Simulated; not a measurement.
Nudged elastic band run: Si$_{9}$O$_{16}$

Input:

```yaml
crystal:
  lattice:
    - [-4.8757, -4.8757, 0.0]
    - [4.8757, -4.8757, 0.0]
    - [0.0, 0.0, 6.7163]
  atoms:
    - { symbol: Si, position: [0.20974957, 0.53619592, -0.057191] }
    - { symbol: Si, position: [-0.03494992, 0.19374911, 0.25942754] }
    - { symbol: Si, position: [0.81892036, 0.49517641, 0.51798862] }
    - { symbol: Si, position: [0.01496946, 0.83475335, 0.71458278] }
    - { symbol: O, position: [0.30405822, 0.53938938, 0.17148102] }
    - { symbol: O, position: [0.9155744, 0.28451435, 0.47715823] }
    - { symbol: O, position: [0.74344502, 0.42774021, 0.74998767] }
    - { symbol: O, position: [0.14337547, 0.76115727, 0.90232588] }
    - { symbol: O, position: [0.97917854, 0.66430902, 0.54540782] }
    - { symbol: O, position: [0.6330327, 0.54739275, 0.38559872] }
    - { symbol: O, position: [-0.10078331, 0.38053259, 0.1259485] }
    - { symbol: O, position: [0.38680901, 0.47763659, 0.79052311] }
    - { symbol: Si, position: [0.70337805, -0.03540571, -0.0029578] }
    - { symbol: Si, position: [0.48020292, 0.6753568, 0.25404063] }
    - { symbol: Si, position: [0.31055641, 0.04712545, 0.45603788] }
    - { symbol: Si, position: [0.53155563, 0.29875754, 0.76127302] }
    - { symbol: O, position: [0.831406, 0.00524152, 0.20073578] }
    - { symbol: O, position: [0.41066034, 0.84277291, 0.406215] }
    - { symbol: O, position: [0.14030244, 1.00626635, 0.61632097] }
    - { symbol: O, position: [0.5557667, 0.1474881, 0.94505781] }
    - { symbol: O, position: [0.47606519, 0.1884932, 0.55413101] }
    - { symbol: O, position: [0.19744502, 0.13820268, 0.26281181] }
    - { symbol: O, position: [0.57618567, 0.77559246, 0.05994923] }
    - { symbol: O, position: [0.79845397, 0.89158815, 0.78680724] }
    - { symbol: Si, position: [0.96636632, 0.30331911, 0.89090882] }
basis:
  ecutwfc: 420.0
kpoints:
  mp_grid: { grid: [2, 2, 2] }
hamiltonian:
  xc: pbe
  pseudopotentials: { kind: paw, paw: { folder: soft_1 } }
scf:
  occupations: { method: fermi_dirac, width: 0.02 }
  lower_state_search: "off"
neb:
  images: 5
  f_tol: 0.05
  initial_path: idpp
  max_iterations: 80
  optimiser: fire
  spring: 10.0
  final_atoms:
    - { symbol: Si, position: [0.19450607, 0.47408143, 0.05770568] }
    - { symbol: Si, position: [-0.03797981, 0.17162018, 0.30569098] }
    - { symbol: Si, position: [0.75634922, 0.52660044, 0.45921555] }
    - { symbol: Si, position: [0.0085948, 0.68223482, 0.74727411] }
    - { symbol: O, position: [0.26800778, 0.66202235, 0.18716821] }
    - { symbol: O, position: [0.78546709, 0.30224131, 0.39502304] }
    - { symbol: O, position: [0.63435598, 0.5406659, 0.6683704] }
    - { symbol: O, position: [0.00192212, 0.51141548, 0.91825208] }
    - { symbol: O, position: [0.96711678, 0.61539757, 0.51881676] }
    - { symbol: O, position: [0.65100837, 0.6430945, 0.27899221] }
    - { symbol: O, position: [0.12571833, 0.31021629, 0.21091487] }
    - { symbol: O, position: [0.38555311, 0.39722598, 0.94090167] }
    - { symbol: Si, position: [0.73646909, -0.00336006, -0.05697654] }
    - { symbol: Si, position: [0.46706796, 0.7807941, 0.22646925] }
    - { symbol: Si, position: [0.30935845, 0.06789146, 0.55301443] }
    - { symbol: Si, position: [0.51615039, 0.35189794, 0.74766229] }
    - { symbol: O, position: [0.85185892, 0.02878822, 0.14911575] }
    - { symbol: O, position: [0.44318819, 0.94666755, 0.39171807] }
    - { symbol: O, position: [0.23307929, 0.74982321, 0.76204013] }
    - { symbol: O, position: [0.67504772, 0.18924528, 0.82190949] }
    - { symbol: O, position: [0.38861442, 0.2946027, 0.55031472] }
    - { symbol: O, position: [0.07966739, 0.05329561, 0.47659364] }
    - { symbol: O, position: [0.52612766, 0.88582967, 0.00511339] }
    - { symbol: O, position: [0.85579634, 0.85552721, 0.7984399] }
    - { symbol: Si, position: [1.26550484, -0.0303907, 0.88532204] }
  order_check: true
```

Command:

```bash
$ dft run input.yaml --threads 2 --pin off --max-ram 5120MiB --backend cpu --events-out ev --progress --plain --runs-dir out
```

Output, in part (warnings, iteration lines):

```
NEB end point (image 0): max|allowed force component| = 2.715e-2 eV/Å (the criterion of neb.relax_end_points is 1.000e-2)
NEB end point (image 6): max|allowed force component| = 2.137e-2 eV/Å (the criterion of neb.relax_end_points is 1.000e-2)
NEB iter   1: max|band force component| = 6.173e0 eV/Å  barrier→ = 5.5832 eV  barrier← = 6.3548 eV  Δτ_max = 0.0990 Å  (81 SCF iters)
NEB iter   2: max|band force component| = 2.865e0 eV/Å  barrier→ = 4.0230 eV  barrier← = 4.7946 eV  Δτ_max = 0.1278 Å  (48 SCF iters)
NEB iter   3: max|band force component| = 6.860e0 eV/Å  barrier→ = 3.1963 eV  barrier← = 3.9679 eV  Δτ_max = 0.0280 Å  (50 SCF iters)
NEB iter   4: max|band force component| = 4.145e0 eV/Å  barrier→ = 3.0408 eV  barrier← = 3.8124 eV  Δτ_max = 0.0439 Å  (41 SCF iters)
NEB iter   5: max|band force component| = 1.339e0 eV/Å  barrier→ = 2.8429 eV  barrier← = 3.6145 eV  Δτ_max = 0.0415 Å  (41 SCF iters)
NEB iter   6: max|band force component| = 2.324e0 eV/Å  barrier→ = 2.7153 eV  barrier← = 3.4869 eV  Δτ_max = 0.0030 Å  (42 SCF iters)
NEB iter   7: max|band force component| = 2.178e0 eV/Å  barrier→ = 2.7062 eV  barrier← = 3.4778 eV  Δτ_max = 0.0057 Å  (28 SCF iters)
NEB iter   8: max|band force component| = 1.901e0 eV/Å  barrier→ = 2.6891 eV  barrier← = 3.4607 eV  Δτ_max = 0.0079 Å  (32 SCF iters)
[... lines left out ...]
NEB iter  80: max|band force component| = 4.986e-1 eV/Å  barrier→ = 1.0625 eV  barrier← = 1.8341 eV  CI = image 3  Δτ_max = 0.0134 Å  (25 SCF iters)
Error: NEB band did not converge after 80 iterations: max|band force component| = 4.99e-1 eV/Å (threshold 5.0e-2); raise `neb.max_iterations` in a new run, which can start from the last band evaluated (`neb.initial_path`, with `crystal.atoms` and `neb.final_atoms` set to its first and last images), …
```

It did not converge within its limit. The band didn't meet its force threshold, so its energies are provisional: the largest band force was still 0.50 eV/Å, and over the last iterations the top stayed at 1.06 eV. Neighbouring images lie up to 1.7 Å apart, so the band is torn or far too coarse. Limits of this set-up: coarse k mesh, a small cell, in which the defect meets its images.

Final band (atoms are numbered from 1 in the order of the input):

```
image  path coordinate (Å)  energy (eV)  Si1–Si25 (Å)  O7–Si25 (Å)  O11–Si25 (Å)
    0                 0.00         0.00          2.35         2.00          1.73
    1                 1.25         0.29          2.33         2.34          1.75
    2                 2.49         0.83          2.40         2.99          1.89
    3                 3.69         1.06          2.81         4.04          1.95
    4                 5.39         0.40          3.43         4.46          2.80
    5                 7.06        -0.52          3.60         4.27          3.23
    6                 8.71        -0.77          3.64         4.16          3.35
```

Time of the run: 45 min on 2 threads of Arm Neoverse V1, on a shared host, peak memory 1.2 GiB.
